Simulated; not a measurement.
# W: a trial structure relaxed, part 2 of 3

Where does W go from the start given, C type (P6_3/mmc, No. 194)?

DFT PBE, scalar-relativistic, plane waves, PAW. Earlier steps stand in the parts before.

## 4. Rough relaxation on the coarse mesh

A COD entry behind a cell of this session may itself be a prediction, so a difference from it is no test against experiment.

input.yaml reads:

```yaml
crystal:
  lattice:
    - [2.7713627544, 0.0, 0.0]
    - [-1.3856813772, 2.4000705484, 0.0]
    - [0.0, 0.0, 20.4160048452]
  atoms:
    - { symbol: W, position: [0.0, 0.0, 0.0661196922] }
    - { symbol: W, position: [0.0, 0.0, 0.5661196922] }
    - { symbol: W, position: [0.0, 0.0, 0.4338803078] }
    - { symbol: W, position: [0.0, 0.0, 0.9338803078] }
    - { symbol: W, position: [0.3333333333, 0.6666666667, 0.1847682892] }
    - { symbol: W, position: [0.6666666667, 0.3333333333, 0.6847682892] }
    - { symbol: W, position: [0.3333333333, 0.6666666667, 0.3152317108] }
    - { symbol: W, position: [0.6666666667, 0.3333333333, 0.8152317108] }
basis:
  ecutwfc: 420
kpoints:
  mp_grid: { grid: [9, 9, 1] }
hamiltonian:
  xc: pbe
scf:
  occupations: { method: gaussian, width: 0.1 }
  lower_state_search: "off"
output:
  forces: true
  stress: true
  eigenvalues: true
relax:
  adjacent_minimum: "off"
  f_tol: 0.04
  max_steps: 70
  cell: { stress_tol: 0.4 }
```

Output:

```text
Warning: RAYON_NUM_THREADS=1 ignored (pool sized by the plan → 1); use --threads N
Engine: dft, x86_64-unknown-linux-gnu
Pseudopotentials: kind: paw
Pseudopotential: W, paw, valence charge 14, recommended cutoff 420 eV (normal), W.paw
Functional definition: PBE
  parameter kappa = 0.804
  parameter beta = 0.06672455060314922
  exchange = pbe_x(kappa = kappa, mu = beta*pi^2/3)
  correlation = pbe_c(beta = beta)
Crystal: 8 atoms, lattice volume = 135.796 Å³
Basis set: ecut = 420 eV, 2661 PW (Γ), exchange–correlation on 40×40×288 points (8 copies of the dense FFT grid, shifted against one another)
Bands: 68, of which v1, the nominal top of the filled ones, is band 56 counted from 1 (55 counted from 0)
Symmetry: 24 space group operations
Space group: P63/mmc (ITA 194), of the structure as read, at distance tolerance 5.1e-5 Å
k-points: 12 of 81
Non-local potential: W, projectors of the file, l = 0: 3, l = 1: 2, l = 2: 2, l = 3: 1
PAW form: soft (Blöchl's): semilocal exchange-correlation on the pseudo side does not see the compensation charge
PAW one-centre angular grid: W, 590 points (default); XC on 64 Gauss nodes
Initial density: superposition of atomic densities (neutral atoms: chi_scale 0, normalization atom), corrected by the library's trained network
Initial wavefunctions: pseudopotential atomic-orbital guess
Functional: x = pbe(κ = 0.804, μ = 0.2195149727645171), c = pbe(β = 0.06672455060314922)
SCF iter   1: F=—  HF=-83071.218694 eV  |F-HF|=—  |Δ(HF+E_count)|=         —  Δρ=8.04e-3  dr2=1.43e-1  ethr=1.77e-3  ⟨swp⟩=4.6  Hψ=3002  notcnv=0
preconditioner: auto → Kerker (q_TF=auto, 2.642 Å⁻¹)  [metal: Δε(μ)=0.017 eV  Ē_g=4.428 eV  σ=0.100 eV  W_gap=0.09  n_scr=34 (ndim 8)  ℏωp=22.1 eV  f_vac=0.000  D(μ)=9.50/eV (n_scr^D=112)]
SCF iter   2: F=—  HF=-83071.199945 eV  |F-HF|=—  |Δ(HF+E_count)|=   1.87e-2  Δρ=4.69e-3  dr2=4.80e-2  ethr=1.28e-4  ⟨swp⟩=1.0  Hψ=948  notcnv=0
SCF iter   3: F=—  HF=-83071.190713 eV  |F-HF|=—  |Δ(HF+E_count)|=   9.23e-3  Δρ=6.70e-4  dr2=5.30e-4  ethr=4.28e-5  ⟨swp⟩=2.2  Hψ=991  notcnv=0
SCF iter   4: F=—  HF=-83071.190645 eV  |F-HF|=—  |Δ(HF+E_count)|=   6.71e-5  Δρ=9.99e-5  dr2=2.91e-5  ethr=4.73e-7  ⟨swp⟩=2.1  Hψ=1077  notcnv=0
SCF iter   5: F=—  HF=-83071.190678 eV  |F-HF|=—  |Δ(HF+E_count)|=   3.30e-5  Δρ=2.82e-5  dr2=1.05e-6  ethr=2.60e-8  ⟨swp⟩=2.5  Hψ=1078  notcnv=0
SCF iter   6: F=-83071.190678 eV  HF=-83071.190678 eV  |F-HF|=3.09e-8  |Δ(HF+E_count)|=   6.43e-8  Δρ=4.72e-6  dr2=5.14e-8  ethr=8.93e-11  ⟨swp⟩=9.2  Hψ=3301  notcnv=0
SCF 1 converged in 6 iterations: F = -83071.190678 eV  dr2 = 5.14e-8
relax step   1: F+E_penalty+E_count = -83071.19067834 eV  Δ(F+E_penalty+E_count) = +0.000e0 eV  max|allowed force component| = 1.280e-1 eV/Å  Δτ_max = 0.0000 Å  P = +0.914 GPa  Ω = 135.796 Å³  (6 SCF iters, dr2 threshold 1.00e-7 eV, accepted)
Crystal: 8 atoms, lattice volume = 137.702 Å³
Basis set: ecut = 420 eV, 2709 PW (Γ), exchange–correlation on 40×40×288 points (8 copies of the dense FFT grid, shifted against one another)
Initial density: handed on by an earlier stage of this run
Initial wavefunctions: those handed on with the density
iter 1 solved again at ethr=2.39e-5 eV; its pass at ethr=3.10e-3 eV (dr2=2.68e-2 eV) is discarded
SCF iter   1: F=—  HF=-83071.192212 eV  |F-HF|=—  |Δ(HF+E_count)|=         —  Δρ=3.39e-3  dr2=2.57e-2  ethr=2.39e-5  ⟨swp⟩=1.8  Hψ=3413  notcnv=0
preconditioner: auto → Kerker (q_TF=auto, 2.636 Å⁻¹)  [metal: Δε(μ)=0.017 eV  Ē_g=4.370 eV  σ=0.100 eV  W_gap=0.09  n_scr=34 (ndim 8)  ℏωp=21.9 eV  f_vac=0.000  D(μ)=9.07/eV (n_scr^D=112)]
SCF iter   2: F=—  HF=-83071.189331 eV  |F-HF|=—  |Δ(HF+E_count)|=   2.88e-3  Δρ=1.88e-3  dr2=9.21e-3  ethr=2.29e-5  ⟨swp⟩=1.1  Hψ=817  notcnv=0
SCF iter   3: F=—  HF=-83071.187658 eV  |F-HF|=—  |Δ(HF+E_count)|=   1.67e-3  Δρ=1.98e-4  dr2=1.07e-4  ethr=8.22e-6  ⟨swp⟩=2.1  Hψ=1143  notcnv=0
SCF iter   4: F=—  HF=-83071.187684 eV  |F-HF|=—  |Δ(HF+E_count)|=   2.62e-5  Δρ=4.90e-5  dr2=2.52e-6  ethr=9.56e-8  ⟨swp⟩=2.0  Hψ=1130  notcnv=0
iter 5 did not close the SCF: its close was put off for the readings that it lacked (scf_convergence_deferred on its scf_iter line)
SCF iter   5: F=-83071.187684 eV  HF=-83071.187684 eV  |F-HF|=9.17e-8  |Δ(HF+E_count)|=   1.66e-7  Δρ=1.14e-5  dr2=2.25e-7  ethr=2.25e-9  ⟨swp⟩=2.2  Hψ=1133  notcnv=0
SCF iter   6: F=-83071.187684 eV  HF=-83071.187684 eV  |F-HF|=7.28e-11  |Δ(HF+E_count)|=   4.35e-8  Δρ=1.45e-6  dr2=1.70e-9  ethr=2.01e-10  ⟨swp⟩=4.5  Hψ=2796  notcnv=0
the search or the solves at the SCF's close seem to have found levels that the self-consistency loop had missed (the run counts 1). By its estimate they hold under 1e-12 electrons; where the run keeps them, the occupations were computed again with them
SCF 2 converged in 6 iterations: F = -83071.187684 eV  dr2 = 1.70e-9
relax step   2: F+E_penalty+E_count = -83071.18768368 eV  Δ(F+E_penalty+E_count) = +2.995e-3 eV  max|allowed force component| = 7.581e-2 eV/Å  Δτ_max = 0.0163 Å  P = -2.217 GPa  Ω = 137.702 Å³  energy of the carried Pulay correction = -7.244e-4 eV  (6 SCF iters, dr2 threshold 8.00e-7 eV, rejected (line search))
Crystal: 8 atoms, lattice volume = 136.379 Å³
Basis set: ecut = 420 eV, 2685 PW (Γ), exchange–correlation on 40×40×288 points (8 copies of the dense FFT grid, shifted against one another)
iter 1 solved again at ethr=3.12e-6 eV; its pass at ethr=3.10e-3 eV (dr2=3.50e-3 eV) is discarded
SCF iter   1: F=—  HF=-83071.198613 eV  |F-HF|=—  |Δ(HF+E_count)|=         —  Δρ=1.29e-3  dr2=3.43e-3  ethr=3.12e-6  ⟨swp⟩=2.1  Hψ=3460  notcnv=0
preconditioner: auto → Kerker (q_TF=auto, 2.640 Å⁻¹)  [metal: Δε(μ)=0.030 eV  Ē_g=4.409 eV  σ=0.100 eV  W_gap=0.17  n_scr=34 (ndim 8)  ℏωp=22.0 eV  f_vac=0.000  D(μ)=9.41/eV (n_scr^D=112)]
SCF iter   2: F=—  HF=-83071.198318 eV  |F-HF|=—  |Δ(HF+E_count)|=   2.94e-4  Δρ=7.15e-4  dr2=1.15e-3  ethr=3.06e-6  ⟨swp⟩=1.0  Hψ=816  notcnv=0
SCF iter   3: F=—  HF=-83071.198150 eV  |F-HF|=—  |Δ(HF+E_count)|=   1.69e-4  Δρ=6.49e-5  dr2=1.60e-5  ethr=1.03e-6  ⟨swp⟩=2.1  Hψ=1117  notcnv=0
SCF iter   4: F=—  HF=-83071.198195 eV  |F-HF|=—  |Δ(HF+E_count)|=   4.58e-5  Δρ=2.22e-5  dr2=4.23e-7  ethr=1.43e-8  ⟨swp⟩=2.0  Hψ=1112  notcnv=0
SCF iter   5: F=—  HF=-83071.198186 eV  |F-HF|=—  |Δ(HF+E_count)|=   9.26e-6  Δρ=4.86e-6  dr2=5.96e-8  ethr=3.77e-10  ⟨swp⟩=2.7  Hψ=1370  notcnv=0
SCF iter   6: F=-83071.198186 eV  HF=-83071.198186 eV  |F-HF|=6.84e-10  |Δ(HF+E_count)|=   1.39e-8  Δρ=8.19e-7  dr2=1.36e-9  ethr=4.57e-12  ⟨swp⟩=4.6  Hψ=3201  notcnv=0
SCF 3 converged in 6 iterations: F = -83071.198186 eV  dr2 = 1.36e-9
relax step   3: F+E_penalty+E_count = -83071.19818615 eV  Δ(F+E_penalty+E_count) = -7.508e-3 eV  max|allowed force component| = 1.550e-2 eV/Å  Δτ_max = 0.0092 Å  P = +0.026 GPa  Ω = 136.379 Å³  energy of the carried Pulay correction = -2.226e-4 eV  (6 SCF iters, accepted)
Initial wavefunctions: pseudopotential atomic-orbital guess (no wavefunctions were taken with the density)
iter 1 solved again at ethr=4.96e-9 eV; its pass at ethr=3.10e-3 eV (dr2=5.56e-6 eV) is discarded
SCF iter   1: F=—  HF=-83071.198351 eV  |F-HF|=—  |Δ(HF+E_count)|=         —  Δρ=9.82e-5  dr2=3.06e-7  ethr=4.96e-9  ⟨swp⟩=4.2  Hψ=5603  notcnv=0
preconditioner: auto → Kerker (q_TF=auto, 2.640 Å⁻¹)  [metal: Δε(μ)=0.033 eV  Ē_g=4.411 eV  σ=0.100 eV  W_gap=0.19  n_scr=34 (ndim 8)  ℏωp=22.0 eV  f_vac=0.000  D(μ)=9.36/eV (n_scr^D=112)]
SCF iter   2: F=—  HF=-83071.198426 eV  |F-HF|=—  |Δ(HF+E_count)|=   7.51e-5  Δρ=4.99e-5  dr2=8.01e-8  ethr=2.73e-10  ⟨swp⟩=1.2  Hψ=820  notcnv=0
iter 3 did not close the SCF: its close was put off for the readings that it lacked (scf_convergence_deferred on its scf_iter line)
SCF iter   3: F=-83071.198433 eV  HF=-83071.198433 eV  |F-HF|=2.91e-11  |Δ(HF+E_count)|=   6.57e-6  Δρ=3.70e-7  dr2=1.59e-10  ethr=7.15e-11  ⟨swp⟩=1.0  Hψ=816  notcnv=0
iter 4 did not close the SCF: its close was put off for the readings that it lacked (scf_convergence_deferred on its scf_iter line)
SCF iter   4: F=-83071.198433 eV  HF=-83071.198433 eV  |F-HF|=0.00e0  |Δ(HF+E_count)|=  5.82e-11  Δρ=1.49e-7  dr2=4.15e-11  ethr=1.00e-12  ⟨swp⟩=1.9  Hψ=901  notcnv=0
iter 5 did not close the SCF: its close was put off for the readings that it lacked (scf_convergence_deferred on its scf_iter line)
SCF iter   5: F=-83071.198433 eV  HF=-83071.198433 eV  |F-HF|=2.91e-11  |Δ(HF+E_count)|=  1.46e-11  Δρ=2.71e-8  dr2=1.20e-12  ethr=1.00e-12  ⟨swp⟩=1.0  Hψ=816  notcnv=0
iter 6 did not close the SCF: its close was put off for the readings that it lacked (scf_convergence_deferred on its scf_iter line)
SCF iter   6: F=-83071.198433 eV  HF=-83071.198433 eV  |F-HF|=4.37e-11  |Δ(HF+E_count)|=  2.91e-11  Δρ=9.29e-9  dr2=2.05e-13  ethr=1.00e-12  ⟨swp⟩=1.0  Hψ=816  notcnv=0
SCF iter   7: F=-83071.198433 eV  HF=-83071.198433 eV  |F-HF|=1.46e-11  |Δ(HF+E_count)|=  1.46e-11  Δρ=1.79e-9  dr2=9.64e-15  ethr=1.00e-12  ⟨swp⟩=1.0  Hψ=1680  notcnv=0
SCF 4 converged in 7 iterations: F = -83071.198433 eV  dr2 = 9.64e-15
relax step   4: F+E_penalty+E_count = -83071.19843298 eV  Δ(F+E_penalty+E_count) = -2.468e-4 eV  max|allowed force component| = 1.546e-2 eV/Å  Δτ_max = 0.0000 Å  P = +0.026 GPa  Ω = 136.379 Å³  stress off target by 2.01e-1 GPa  SCF on the basis re-selected at this cell (its energy is not comparable with the rows above)  (7 SCF iters)
basis re-selected at this cell: Δ(F+E_penalty+E_count) = -2.468e-4 eV, ΔP = -0.000 GPa vs the last step (what re-selecting the basis moved, of the pressure what is left beyond the Pulay correction that the steps carried, after the strain that the cell walked since its last selection, with what the two solves' SCF thresholds leave and, on support functions, any second-order correction that the steps lacked; it is no measure of the basis error at this ecutwfc). This SCF's stress stands 2.01e-1 GPa from its target on what of the cell is left free (relax.cell.stress_tol is 4.00e-1 GPa) and its largest allowed force component is 1.55e-2 eV/Å (relax.f_tol is 4.00e-2 eV/Å): within both
SCF converged after 7 iterations
Free energy (F): -83071.198433 eV
Harris-Foulkes:  -83071.198433 eV  (|F-HF|=1.46e-11)
Internal energy: -83071.151630 eV  (E = F + TS)
E sigma→0 (E₀):  -83071.175031 eV
Entropy (-TS):   -0.046803 eV (-5.850 meV/atom)
Fermi energy:    20.688888 eV
--- Per-component energies (eV) ---
  E_band       = -832.181241
  E_kinetic    = 3592.899576
  E_local      = -5430.045830  (includes V_loc(G=0)·N_el)
  E_nonlocal   = 13.499738
  E_hartree    = 1947.260852
  E_xc         = -2129.228241
  E_vxc        = -1902.325924  (∫ρ·V_xc dr)
  E_paw        = -68501.180634  (= ΣΔE_a)
  E_vpaw       = -1000.730017  (= ΣTr[D̂ρ^β])
  E_aug_tail   = -0.000484  (compensation charges beyond the density's cutoff)
  E_ewald      = -12564.356606
  E_smearing   = -0.046803  (= −TS)
  E_closure    = 0.000000  (closes the sum)
  Σ components = -83071.198433   (vs F -83071.198433, Δ=0.00e0)
--- Forces (eV/Å), atoms counted from 1 ---
  atom   1  W      0.00000000     0.00000000     0.01058809
  atom   2  W     -0.00000000    -0.00000000     0.01058809
  atom   3  W      0.00000000     0.00000000    -0.01058809
  atom   4  W     -0.00000000    -0.00000000    -0.01058809
  atom   5  W      0.00000000     0.00000000    -0.01546021
  atom   6  W      0.00000000    -0.00000000    -0.01546021
  atom   7  W     -0.00000000     0.00000000     0.01546021
  atom   8  W     -0.00000000    -0.00000000     0.01546021
  max |Σ_I F_I| component: 2.31e-18 eV/Å
--- Stress (GPa, compression-positive) ---
       -0.061809       0.000000       0.000000
       -0.000000      -0.061809       0.000000
        0.000000       0.000000       0.201365
  P = ⅓ Tr σ = 0.0259 GPa (0.259 kbar)
--- Band table (eV; the first three rows and the last of 12) ---
  k-point 0: bands = ["-53.1844", "-53.1755", "-53.1703", "-53.1500", "-53.1397", "-53.1215", "-53.1097", "-53.1030", "-18.0643", "-17.9338", "-17.9078", "-17.5700", "-17.5599", "-17.2141", "-17.1711", "-17.0325", "-16.8259", "-16.8259", "-16.8134", "-16.8134", "-16.8103", "-16.8103", "-16.7840", "-16.7840", "-16.7691", "-16.7691", "-16.7454", "-16.7454", "-16.7353", "-16.7353", "-16.7254", "-16.7254", "11.6424", "12.1498", "12.1696", "13.2421", "13.5567", "14.4861", "14.5221", "14.9310", "17.2677", "17.5662", "17.5794", "17.5965", "19.4253", "19.5044", "19.5061", "19.9265", "20.0113", "20.0113", "20.0817", "20.0817", "20.1105", "20.1105", "20.2743", "20.2743", "20.3338", "20.3338", "20.4808", "20.4808", "20.5520", "20.5520", "20.6068", "20.6068", "22.5335", "22.5335", "22.7979", "22.7979"]
  k-point 1: bands = ["-53.1713", "-53.1628", "-53.1574", "-53.1371", "-53.1288", "-53.1107", "-53.0987", "-53.0923", "-18.0310", "-17.9051", "-17.8795", "-17.5561", "-17.5425", "-17.2143", "-17.1732", "-17.0436", "-16.9632", "-16.9442", "-16.9442", "-16.9104", "-16.9091", "-16.8837", "-16.8723", "-16.8618", "-16.8609", "-16.8484", "-16.8457", "-16.8194", "-16.7981", "-16.7744", "-16.7647", "-16.7539", "12.1396", "12.6405", "12.6596", "13.7305", "14.0466", "15.0086", "15.0439", "15.4919", "17.2400", "17.6784", "17.6900", "17.8267", "18.9607", "18.9983", "19.0322", "19.4248", "19.5355", "19.6403", "19.7138", "19.8769", "19.9139", "20.1244", "20.1651", "20.3167", "20.4816", "20.5412", "20.5806", "20.7144", "20.7830", "20.8861", "20.9774", "21.0519", "22.1475", "22.2620", "22.6070", "22.6933"]
  k-point 2: bands = ["-53.1378", "-53.1304", "-53.1242", "-53.1040", "-53.1016", "-53.0835", "-53.0706", "-53.0653", "-17.9458", "-17.8353", "-17.8108", "-17.5684", "-17.4893", "-17.3512", "-17.3438", "-17.2873", "-17.2782", "-17.2624", "-17.2179", "-17.2072", "-17.1749", "-17.1342", "-17.1009", "-16.9996", "-16.9505", "-16.9352", "-16.9334", "-16.9066", "-16.8722", "-16.8481", "-16.8390", "-16.8265", "13.4055", "13.8538", "13.8723", "14.8532", "15.0700", "16.0272", "16.0654", "16.6388", "17.1082", "17.3772", "17.4729", "17.6225", "18.2360", "18.5024", "18.5822", "18.7978", "18.8384", "18.9224", "19.0047", "19.3103", "19.7492", "19.9900", "20.0517", "20.4090", "21.2533", "21.4753", "21.4864", "21.5449", "21.7802", "21.7883", "21.8769", "21.9179", "21.9397", "22.0505", "22.0727", "22.3272"]
  k-point 11: bands = ["-53.0513", "-53.0513", "-53.0409", "-53.0409", "-53.0204", "-53.0204", "-53.0035", "-53.0035", "-17.7373", "-17.7373", "-17.7338", "-17.7041", "-17.6612", "-17.6612", "-17.6507", "-17.6507", "-17.6459", "-17.6074", "-17.6074", "-17.5872", "-17.5272", "-17.5272", "-17.4872", "-17.4872", "-17.4622", "-17.4573", "-17.4573", "-17.4275", "-17.1097", "-17.1039", "-17.0664", "-17.0664", "16.7964", "16.7964", "17.0229", "17.1791", "17.1791", "17.2404", "17.2404", "17.3781", "17.5090", "17.9812", "17.9812", "18.1032", "18.1426", "18.1426", "18.2896", "18.2896", "18.3183", "18.4439", "18.4439", "18.4528", "20.6270", "20.6270", "20.6613", "20.6613", "20.7278", "20.7278", "20.7318", "21.0154", "21.2164", "21.2687", "21.2687", "21.8557", "22.0471", "22.0471", "22.7639", "22.7639"]
--- Relaxed structure (3 steps of the walk, 2 accepted, 1 SCFs on fresh bases) ---
  F+E_penalty+E_count = -83071.19843298 eV   max|allowed force component| = 1.546e-2 eV/Å   (the final SCF, on the basis selected at the relaxed cell)
  cell:  # Å, volume = 136.3791 Å³
    - [2.771571381340793, 0.0, 0.0]
    - [-1.3857856906703965, 2.4002512246430543, 0.0]
    - [0.0, 0.0, 20.500533168379313]
  atoms:
    - { symbol: W, position: [-1.8702706005859077e-34, -3.0927653351363763e-35, 0.06657058905772929] }
    - { symbol: W, position: [1.4796455552413647e-34, -4.430177371952107e-35, 0.5665705890577293] }
    - { symbol: W, position: [-2.10191716042781e-34, -3.0927653351363763e-35, 0.43342941094227055] }
    - { symbol: W, position: [1.5799514580025444e-34, -2.4240593167285114e-35, 0.9334294109422706] }
    - { symbol: W, position: [0.3333333333333333, 0.6666666666666667, 0.18444973633684453] }
    - { symbol: W, position: [0.6666666666666666, 0.3333333333333333, 0.6844497363368445] }
    - { symbol: W, position: [0.3333333333333333, 0.6666666666666667, 0.3155502636631554] }
    - { symbol: W, position: [0.6666666666666666, 0.3333333333333333, 0.8155502636631554] }
```

Run time: 12 s. Hardware: 1 thread of an x86-64 CPU, shared host; peak memory 0.46 GiB.

The steps of the relaxation:

| step | energy from step 1 (eV/cell) | largest force component (eV/Å) | pressure (GPa) | volume (Å³) |
| --- | --- | --- | --- | --- |
| 1 | 0.0000 | 0.1280 | 0.91 | 135.80 |
| 2 | 0.0030 | 0.0758 | -2.22 | 137.70 |
| 3 | -0.0075 | 0.0155 | 0.03 | 136.38 |
| 4 | -0.0078 | 0.0155 | 0.03 | 136.38 |

Step 1 is the start. Step 4 repeats the geometry before it on a plane-wave basis chosen anew for that cell, so its energy need not be comparable with the rows above. The walk judges its steps with a correction for the finite basis (Pulay term) that this column leaves out, so accepted steps can climb here and lower ones be refused.

|  | before | after | change |
| --- | --- | --- | --- |
| a (Å) | 2.771 | 2.772 | 0.0 % |
| b (Å) | 2.771 | 2.772 | 0.0 % |
| c (Å) | 20.416 | 20.501 | +0.4 % |
| volume (Å³/atom) | 16.97 | 17.05 | +0.4 % |
| shortest distance (Å) | 2.664 | 2.688 | +0.9 % |
| space group (0.01 Å) | P6_3/mmc | P6_3/mmc | same |

The run keeps the 24 symmetry operations of the start, so it could not have lowered the symmetry.

(Continued in part 3 of 3.)
